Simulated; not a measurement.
# Cd3P2: a trial structure relaxed, part 2 of 2

Where does Cd3P2 go from the start given, structure reported for this formula (Pn-3m, No. 224)?

DFT PBE, scalar-relativistic, plane waves, PAW.

**4. Relaxing cell and atoms**

input.yaml

```yaml
crystal:
  lattice:
    - [6.2636010232, 0.0, 0.0]
    - [0.0, 6.2636010232, 0.0]
    - [0.0, 0.0, 6.2636010232]
  atoms:
    - { symbol: Cd, position: [0.0, 0.5, 0.5] }
    - { symbol: Cd, position: [0.0, 0.5, 0.0] }
    - { symbol: Cd, position: [0.5, 0.0, 0.5] }
    - { symbol: Cd, position: [0.0, 0.0, 0.5] }
    - { symbol: Cd, position: [0.5, 0.0, 0.0] }
    - { symbol: Cd, position: [0.5, 0.5, 0.0] }
    - { symbol: P, position: [0.25, 0.25, 0.25] }
    - { symbol: P, position: [0.25, 0.75, 0.75] }
    - { symbol: P, position: [0.75, 0.75, 0.25] }
    - { symbol: P, position: [0.75, 0.25, 0.75] }
basis:
  ecutwfc: 420
kpoints:
  mp_grid: { grid: [6, 6, 6] }
hamiltonian:
  xc: pbe
scf:
  occupations: { method: gaussian, width: 0.1 }
output:
  forces: true
  stress: true
  eigenvalues: true
relax:
  adjacent_minimum: "off"
  f_tol: 0.01
  max_steps: 80
  cell: { stress_tol: 0.05 }
```

Run with:

```console
$ dft run input.yaml --threads 1 --pin off --max-ram 2560MiB --backend cpu --events-out ev --progress --plain --runs-dir out
```

Log, shortened:

```text
Warning: RAYON_NUM_THREADS=1 ignored (pool sized by the plan → 1); use --threads N
[...]
Pseudopotentials: kind: paw
Pseudopotential: Cd, paw, valence charge 20, recommended cutoff 420 eV (normal), Cd.paw
Pseudopotential: P, paw, valence charge 5, recommended cutoff 420 eV (normal), P.paw
Functional definition: PBE
[...]
Crystal: 10 atoms, lattice volume = 245.738 Å³
Basis set: ecut = 420 eV, 4801 PW (Γ), exchange–correlation on 90×90×90 points (8 copies of the dense FFT grid, shifted against one another)
Bands: 84, of which v1, the nominal top of the filled ones, is band 70 counted from 1 (69 counted from 0)
Symmetry: 48 space group operations
Space group: Pn-3m (ITA 224), of the structure as read, at distance tolerance 6.3e-5 Å
k-points: 20 of 216
[...]
SCF iter   1: F=—  HF=-52548.307814 eV  |F-HF|=—  |Δ(HF+E_count)|=         —  Δρ=1.54e-3  dr2=8.01e-3  ethr=1.77e-3  ⟨swp⟩=7.1  Hψ=7016  notcnv=0  defer=13
[...]
  F+E_penalty+E_count = -52548.30852736 eV   max|allowed force component| = 2.139e-17 eV/Å   (the final SCF, on the basis selected at the relaxed cell)
  cell:  # Å, volume = 244.5588 Å³
    - [6.253566089293793, 0.0, 1.9259299443872356e-34]
    - [1.9259299443872356e-34, 6.253566089293793, 0.0]
    - [1.9259299443872356e-34, 0.0, 6.253566089293793]
  atoms:
    - { symbol: Cd, position: [1.2010924414561689e-35, 0.5, 0.5] }
    - { symbol: Cd, position: [3.042767518355626e-36, 0.5, 5.980839812230989e-35] }
    - { symbol: Cd, position: [0.5, -1.2115019092821217e-35, 0.5] }
    - { symbol: Cd, position: [-3.026752952469544e-35, -6.990358009274898e-36, 0.5] }
    - { symbol: Cd, position: [0.5, 1.7031490819848467e-35, -5.165298044482252e-35] }
    - { symbol: Cd, position: [0.5, 0.5, -5.5310306929056527e-36] }
    - { symbol: P, position: [0.25, 0.25, 0.25] }
    - { symbol: P, position: [0.25, 0.7500000000000001, 0.7500000000000001] }
    - { symbol: P, position: [0.7500000000000001, 0.7500000000000001, 0.25] }
    - { symbol: P, position: [0.7500000000000001, 0.25, 0.7500000000000001] }
```

Wall time 2.3 min (1 thread of Arm Neoverse V1, shared host); peak memory 0.62 GiB.

The steps of the relaxation:

| step | energy from step 1 (eV/cell) | largest force component (eV/Å) | pressure (GPa) | volume (Å³) |
| --- | --- | --- | --- | --- |
| 1 | 0.0000 | 0.0000 | -0.26 | 245.74 |
| 2 | -0.0012 | 0.0000 | 0.12 | 244.00 |
| 3 | -0.0013 | 0.0000 | 0.00 | 244.56 |
| 4 | -0.0010 | 0.0000 | 0.00 | 244.56 |

Step 1 is the start. Step 4 repeats the geometry before it on a plane-wave basis chosen anew for that cell, so its energy need not be comparable with the rows above.

|  | before | after | change |
| --- | --- | --- | --- |
| a (Å) | 6.264 | 6.254 | -0.2 % |
| b (Å) | 6.264 | 6.254 | -0.2 % |
| c (Å) | 6.264 | 6.254 | -0.2 % |
| volume (Å³/atom) | 24.57 | 24.46 | -0.5 % |
| shortest distance (Å) | 2.712 | 2.708 | -0.2 % |
| space group (0.01 Å) | Pn-3m | Pn-3m | same |

The run keeps the 48 symmetry operations of the start, so it could not have lowered the symmetry.

**5. Changed: xc lda, eigensolver.kind davidson, ecutwfc left out**

input.yaml

```yaml
crystal:
  lattice:
    - [6.2535660893, 0.0, 0.0]
    - [0.0, 6.2535660893, 0.0]
    - [0.0, 0.0, 6.2535660893]
  atoms:
    - { symbol: Cd, position: [0.0, 0.5, 0.5] }
    - { symbol: Cd, position: [0.0, 0.5, 0.0] }
    - { symbol: Cd, position: [0.5, 0.0, 0.5] }
    - { symbol: Cd, position: [0.0, 0.0, 0.5] }
    - { symbol: Cd, position: [0.5, 0.0, 0.0] }
    - { symbol: Cd, position: [0.5, 0.5, 0.0] }
    - { symbol: P, position: [0.25, 0.25, 0.25] }
    - { symbol: P, position: [0.25, 0.75, 0.75] }
    - { symbol: P, position: [0.75, 0.75, 0.25] }
    - { symbol: P, position: [0.75, 0.25, 0.75] }
kpoints:
  mp_grid: { grid: [6, 6, 6] }
hamiltonian:
  xc: lda
scf:
  occupations: { method: gaussian, width: 0.1 }
  eigensolver: { kind: davidson }
output:
  forces: true
  eigenvalues: true
  stress: true
```

Run with:

```console
$ dft run input.yaml --threads 1 --pin off --max-ram 2560MiB --backend cpu --events-out ev --progress --plain --runs-dir out
```

Log, shortened:

```text
Warning: RAYON_NUM_THREADS=1 ignored (pool sized by the plan → 1); use --threads N
[...]
[... 3 set-up lines as earlier in the session ...]
Functional definition: SPW92
[...]
Crystal: 10 atoms, lattice volume = 244.559 Å³
Basis set: ecut = 420 eV, 4801 PW (Γ)
Bands: 84, of which v1, the nominal top of the filled ones, is band 70 counted from 1 (69 counted from 0)
[... 2 set-up lines as earlier in the session ...]
k-points: 20 of 216
[...]
SCF iter   1: F=—  HF=-51609.266345 eV  |F-HF|=—  |Δ(HF+E_count)|=         —  Δρ=9.05e-3  dr2=1.94e-1  ethr=1.77e-3  ⟨swp⟩=10.3  Hψ=7308  notcnv=1
[...]
SCF iter   8: F=-51609.205436 eV  HF=-51609.205436 eV  |F-HF|=2.68e-9  |Δ(HF+E_count)|=   1.51e-7  Δρ=3.40e-6  dr2=1.57e-8  ethr=5.72e-10  ⟨swp⟩=3.0  Hψ=3862  notcnv=0
[...]
SCF converged after 8 iterations
Free energy (F): -51609.205436 eV
[...]
E sigma→0 (E₀):  -51609.201989 eV
Entropy (-TS):   -0.006896 eV (-0.690 meV/atom)
Fermi energy:    8.683924 eV
[...]
--- Forces (eV/Å), atoms counted from 1 ---
  atom   1  Cd     0.00000000     0.00000000    -0.00000000
  atom   2  Cd     0.00000000     0.00000000    -0.00000000
  atom   3  Cd     0.00000000     0.00000000     0.00000000
  atom   4  Cd     0.00000000     0.00000000    -0.00000000
  atom   5  Cd    -0.00000000    -0.00000000     0.00000000
  atom   6  Cd     0.00000000     0.00000000    -0.00000000
  atom   7  P      0.00000000     0.00000000     0.00000000
  atom   8  P      0.00000000     0.00000000     0.00000000
[...]
--- Stress (GPa, compression-positive) ---
       -4.961554       0.000000      -0.000000
        0.000000      -4.961554       0.000000
       -0.000000       0.000000      -4.961554
  P = ⅓ Tr σ = -4.9616 GPa (-49.616 kbar)
--- Band table (eV; the first three rows and the last of 20) ---
[...]
```

Wall time 48 s (1 thread of Arm Neoverse V1, shared host); peak memory 0.55 GiB.

```csv
run,ending,energy change,pressure (GPa),gap (eV),force (eV/Å),cycles,time
step 4,converged,-,0.0,0.00,0.00,-,2.3 min
variant,converged,not comparable,-5.0,0.00,0.00,8,48 s
```

After a change of functional the difference of the totals has no physical meaning; the pressure goes from 0.0 to -5.0 GPa. At this fixed cell a lower pressure means that this functional prefers a smaller volume than the reference.

**6. Results**

The summary covers parts 1 to 2. Changes of volume or cell count from the first structure of part 1.

Formation energies count from the elements, computed with the same settings in runs not shown here.

```
                          quantity                                                                      value
                              cell  a = 6.254 Å, b = 6.254 Å, c = 6.254 Å, α = 90.00°, β = 90.00°, γ = 90.00°
                       space group                                                            Pn-3m (No. 224)
                            volume                                                              24.46 Å³/atom
                   gap on the mesh                                                               none (metal)
formation energy from the elements                                                             +0.110 eV/atom
```

**Reading.** The space group stayed Pn-3m, and from the first guess the volume went from 22.25 to 24.46 Å³/atom. The formation energy of +0.11 eV/atom is positive, so the elements lie lower than this structure; another structure of the compound can lie lower.
